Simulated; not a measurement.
# LiHPd: tests of the settings

The task, for LiHPd: sweep the k-point mesh shifted by half a step.

Computed with an electronic-structure code (DFT PBE, scalar-relativistic, plane waves, PAW, unless a step's input says otherwise).

## (1) Starting point

It takes space group P4/mmm (No. 123, tetragonal). The conventional cell has a = 2.779 Å, b = 2.779 Å, c = 3.904 Å, α = 90.00°, β = 90.00°, γ = 90.00°. Around Li (site symmetry 4/mmm) lie 2 H at 1.95 Å. Around H (site symmetry 4/mmm) lie 2 Li at 1.95 Å and 4 Pd at 1.97 Å. Pd (site symmetry 4/mmm) is surrounded by 4 H at 1.97 Å.

As a file:

```
Li H Pd
1.0
     2.77947    0.00000    0.00000
     0.00000    2.77947    0.00000
     0.00000    0.00000    3.90432
Li H Pd
1 1 1
Cartesian
  1.3897 1.3897 1.9522
  1.3897 1.3897 0.0000
  0.0000 0.0000 0.0000
```

Source of the structure: the Materials Project (structure only). It is taken as it stands there.

## (2) The base input

File input.yaml:

```yaml
crystal:
  lattice:
    - [2.7794667, 0.0, 0.0]
    - [0.0, 2.7794667, 0.0]
    - [0.0, 0.0, 3.90431543]
  atoms:
    - { symbol: Li, position: [0.5, 0.5, 0.5] }
    - { symbol: H, position: [0.5, 0.5, 0.0] }
    - { symbol: Pd, position: [0.0, 0.0, 0.0] }
basis:
  ecutwfc: 420
kpoints:
  mp_grid: { grid: [16, 16, 12] }
hamiltonian:
  xc: pbe
scf:
  occupations: { method: gaussian, width: 0.1 }
output:
  forces: true
  stress: true
  eigenvalues: true
  populations: true
```

Its results, from an earlier run: -2398.2056 eV/atom at zero smearing, pressure 2.24 GPa, largest force 0.000 eV/Å, no gap on the mesh, in 6 SCF cycles and 4.8 s.

## (3) K-point mesh shifted by half a step: 10×10×8

Changes to input.yaml since step 2:

```diff
@@ -12,3 +12,3 @@
 kpoints:
-  mp_grid: { grid: [16, 16, 12] }
+  mp_grid: { grid: [10, 10, 8], shift: [0.5, 0.5, 0.5] }
 hamiltonian:
@@ -21,2 +21 @@
   eigenvalues: true
-  populations: true
```

What it wrote, shortened:

```text
Warning: RAYON_NUM_THREADS=2 ignored (pool sized by the plan → 2); use --threads N
[...]
Pseudopotentials: kind: paw
Pseudopotential: Li, paw, valence charge 3, recommended cutoff 420 eV (normal), Li.paw
Pseudopotential: H, paw, valence charge 1, recommended cutoff 420 eV (normal), H.paw
Pseudopotential: Pd, paw, valence charge 18, recommended cutoff 420 eV (normal), Pd.paw
Functional definition: PBE
[...]
Crystal: 3 atoms, lattice volume = 30.163 Å³
Basis set: ecut = 420 eV, 601 PW (Γ), exchange–correlation on 40×40×54 points (8 copies of the dense FFT grid, shifted against one another)
Bands: 15, of which v1, the nominal top of the filled ones, is band 11 counted from 1 (10 counted from 0)
Symmetry: 16 space group operations
Space group: P4/mmm (ITA 123), of the structure as read, at distance tolerance 3.1e-5 Å
k-points: 60 of 800
[...]
SCF iter   1: F=—  HF=-7194.617255 eV  |F-HF|=—  |Δ(HF+E_count)|=         —  Δρ=3.05e-3  dr2=7.65e-4  ethr=1.77e-3  ⟨swp⟩=5.0  Hψ=4604  notcnv=0
[...]
SCF iter   6: F=-7194.617896 eV  HF=-7194.617896 eV  |F-HF|=3.09e-11  |Δ(HF+E_count)|=  7.06e-10  Δρ=8.28e-7  dr2=1.56e-10  ethr=1.63e-11  ⟨swp⟩=2.2  Hψ=2803  notcnv=0
[...]
SCF converged after 6 iterations
Free energy (F): -7194.617896 eV
[...]
E sigma→0 (E₀):  -7194.616555 eV
Entropy (-TS):   -0.002682 eV (-0.894 meV/atom)
Fermi energy:    11.679186 eV
[...]
--- Forces (eV/Å), atoms counted from 1 ---
  atom   1  Li     0.00000000    -0.00000000     0.00000000
  atom   2  H      0.00000000     0.00000000     0.00000000
  atom   3  Pd    -0.00000000    -0.00000000     0.00000000
[...]
--- Stress (GPa, compression-positive) ---
        2.269262       0.000000       0.000000
        0.000000       2.269262       0.000000
        0.000000       0.000000       2.300596
  P = ⅓ Tr σ = 2.2797 GPa (22.797 kbar)
--- Band table (eV; the first three rows and the last of 60) ---
  k-point 0: bands = ["-73.0905", "-38.7799", "-38.7794", "-38.7530", "-34.2992", "2.4496", "6.8346", "7.3800", "9.4617", "9.5572", "9.9315", "13.1624", "17.0907", "21.4495", "21.9061"]
[...]
```

It took 0.95 s on 2 threads of an Arm CPU, shared host; peak memory 0.29 GiB.

Result: -2398.2055 eV/atom at zero smearing, pressure 2.28 GPa and no gap on the mesh.

## (4) K-point mesh shifted by half a step set to 12×12×10

Changes to input.yaml since step 3:

```diff
@@ -12,3 +12,3 @@
 kpoints:
-  mp_grid: { grid: [10, 10, 8], shift: [0.5, 0.5, 0.5] }
+  mp_grid: { grid: [12, 12, 10], shift: [0.5, 0.5, 0.5] }
 hamiltonian:
```

What it wrote, shortened:

```text
Warning: RAYON_NUM_THREADS=2 ignored (pool sized by the plan → 2); use --threads N
[...]
[... 5 set-up lines as earlier in the session ...]
[...]
Crystal: 3 atoms, lattice volume = 30.163 Å³
Basis set: ecut = 420 eV, 601 PW (Γ), exchange–correlation on 40×40×54 points (8 copies of the dense FFT grid, shifted against one another)
Bands: 15, of which v1, the nominal top of the filled ones, is band 11 counted from 1 (10 counted from 0)
[... 2 set-up lines as earlier in the session ...]
k-points: 105 of 1440
[...]
SCF iter   6: F=-7194.616991 eV  HF=-7194.616991 eV  |F-HF|=1.64e-11  |Δ(HF+E_count)|=   1.15e-8  Δρ=2.02e-6  dr2=4.43e-10  ethr=1.64e-10  ⟨swp⟩=2.2  Hψ=5603  notcnv=0
[...]
SCF converged after 6 iterations
Free energy (F): -7194.616991 eV
[...]
E sigma→0 (E₀):  -7194.616003 eV
Entropy (-TS):   -0.001977 eV (-0.659 meV/atom)
Fermi energy:    11.687738 eV
[...]
--- Forces (eV/Å), atoms counted from 1 ---
  atom   1  Li     0.00000000     0.00000000     0.00000000
  atom   2  H      0.00000000     0.00000000     0.00000000
  atom   3  Pd    -0.00000000     0.00000000     0.00000000
[...]
--- Stress (GPa, compression-positive) ---
        2.282707       0.000000       0.000000
        0.000000       2.282707       0.000000
        0.000000       0.000000       2.023220
  P = ⅓ Tr σ = 2.1962 GPa (21.962 kbar)
--- Band table (eV; the first three rows and the last of 105) ---
  k-point 0: bands = ["-73.1011", "-38.7897", "-38.7894", "-38.7605", "-34.2910", "2.4070", "6.8072", "7.3586", "9.4951", "9.5635", "9.9444", "13.1470", "17.0669", "21.5619", "21.8877"]
[...]
```

Wall time 1.5 s (2 threads of an Arm CPU, shared host); peak memory 0.32 GiB.

Result: -2398.2053 eV/atom at zero smearing, pressure 2.20 GPa and no gap on the mesh.

## (5) K-point mesh shifted by half a step: 14×14×10

Changes to input.yaml since step 4:

```diff
@@ -12,3 +12,3 @@
 kpoints:
-  mp_grid: { grid: [12, 12, 10], shift: [0.5, 0.5, 0.5] }
+  mp_grid: { grid: [14, 14, 10], shift: [0.5, 0.5, 0.5] }
 hamiltonian:
```

What it wrote, shortened:

```text
Warning: RAYON_NUM_THREADS=2 ignored (pool sized by the plan → 2); use --threads N
[...]
[... 5 set-up lines as earlier in the session ...]
[...]
Crystal: 3 atoms, lattice volume = 30.163 Å³
Basis set: ecut = 420 eV, 601 PW (Γ), exchange–correlation on 40×40×54 points (8 copies of the dense FFT grid, shifted against one another)
Bands: 15, of which v1, the nominal top of the filled ones, is band 11 counted from 1 (10 counted from 0)
[... 2 set-up lines as earlier in the session ...]
k-points: 140 of 1960
[...]
SCF iter   6: F=-7194.618354 eV  HF=-7194.618354 eV  |F-HF|=3.73e-11  |Δ(HF+E_count)|=   2.96e-9  Δρ=1.25e-6  dr2=1.98e-10  ethr=1.08e-10  ⟨swp⟩=1.9  Hψ=6766  notcnv=0
[...]
SCF converged after 6 iterations
Free energy (F): -7194.618354 eV
[...]
E sigma→0 (E₀):  -7194.617128 eV
Entropy (-TS):   -0.002453 eV (-0.818 meV/atom)
Fermi energy:    11.673348 eV
[...]
--- Forces (eV/Å), atoms counted from 1 ---
  atom   1  Li     0.00000000     0.00000000     0.00000000
  atom   2  H      0.00000000     0.00000000     0.00000000
  atom   3  Pd    -0.00000000     0.00000000     0.00000000
[...]
--- Stress (GPa, compression-positive) ---
        2.449663       0.000000       0.000000
        0.000000       2.449663       0.000000
        0.000000       0.000000       1.836465
  P = ⅓ Tr σ = 2.2453 GPa (22.453 kbar)
--- Band table (eV; the first three rows and the last of 140) ---
  k-point 0: bands = ["-73.0937", "-38.7785", "-38.7782", "-38.7589", "-34.3025", "2.3961", "6.8069", "7.3521", "9.5240", "9.5754", "9.9714", "13.1020", "17.1015", "21.6443", "21.8887"]
[...]
```

It took 1.8 s on 2 threads of an Arm CPU, shared host; peak memory 0.33 GiB.

Result: -2398.2057 eV/atom at zero smearing, pressure 2.25 GPa and no gap on the mesh.

## (6) Summary: the k-point mesh shifted by half a step

Energies are per atom, extrapolated to zero smearing, and count from the base run (16×16×12 mesh through Γ, Gaussian smearing of 0.1 eV). Pressure is positive in compression.

```csv
shifted mesh,ΔE (meV/atom),pressure (GPa),irreducible points,SCF cycles,CPU time
10×10×8,0.10,2.28,60,6,1.7 s
12×12×10,0.28,2.20,105,6,2.7 s
14×14×10,-0.09,2.25,140,6,3.4 s
```

The times were taken beside other jobs on the same host; read them as orders of magnitude.

## (7) Summary of results

| quantity | value |
| --- | --- |
| largest energy shift, k-point mesh shifted by half a step | 0.28 meV/atom at 12×12×10 |

**Reading.** The densest shifted mesh lands 0.09 meV/atom from the base run.
